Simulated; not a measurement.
# Ru in [Kr] 4d7 5s1: an all-electron calculation

Wanted: eigenvalues, radial structure and energy terms of neutral ruthenium.

The numbers are computed with a radial shooting solver on a logarithmic mesh, Libxc functionals (Dirac Kohn-Sham, LDA (Slater exchange, Perdew-Wang correlation), spin-unpolarised, spherical densities, finite nucleus; open shells fill j = l - 1/2 first), except any that are marked as measured or tabulated.

**1. The atom as given**

| Property | Result |
| --- | --- |
| element | ruthenium (Z = 44) |
| charge | 0 |
| electrons | 44 |
| configuration | [Kr] 4d7 5s1 |
| nuclear rms radius | 4.4809 fm |

**2. The calculation**

Settings of this run:

```text
Z 44
configuration [Kr] 4d7 5s1 5p0 6s0 4f0 5d0
relativity Dirac
functional lda,pw
spin unpolarised
j_filling energy
nucleus finite rms 4.4809 fm
c 137.035999084
```

Launch:

```
python run_ks.py task.json out
```

All runs below come from this command, one after another.

**Question.** What will this run give?

As calculated:

| quantity | value |
| --- | --- |
| total energy | -4527.00378 hartree |
| exchange-correlation share of it | 2.85 % |
| −T/E | 1.0403 |
| highest occupied level | 5s1/2, -4.500 eV |
| most extended occupied level | 5s1/2, <r> = 3.34 bohr |
| radius at density 0.001 e/bohr³ | 4.50 bohr |
| maxima of the radial density | 4 |
| ionisation energy, NIST | 7.361 (exp.) eV |

5 principal shells are occupied and 4 maxima appear in the radial density; where shells overlap, one shows as a shoulder or not at all. −T/E is 1.040: with relativity the kinetic term as defined here no longer equals −E. The top level binds by 4.500 eV, 61 % of the NIST ionisation energy of 7.361 eV; the potential of a semilocal functional falls off too fast, so its top eigenvalue is too shallow. Spin polarisation and multiplet splitting are left out.

**Sources of the measured values.**

NIST reports: ionisation energy of Ru 7.3605 eV.

Time and hardware: the run behind this took 0.19 s (wall time) on one thread of Arm Neoverse N1. The host was shared with other jobs, which can slow a run.
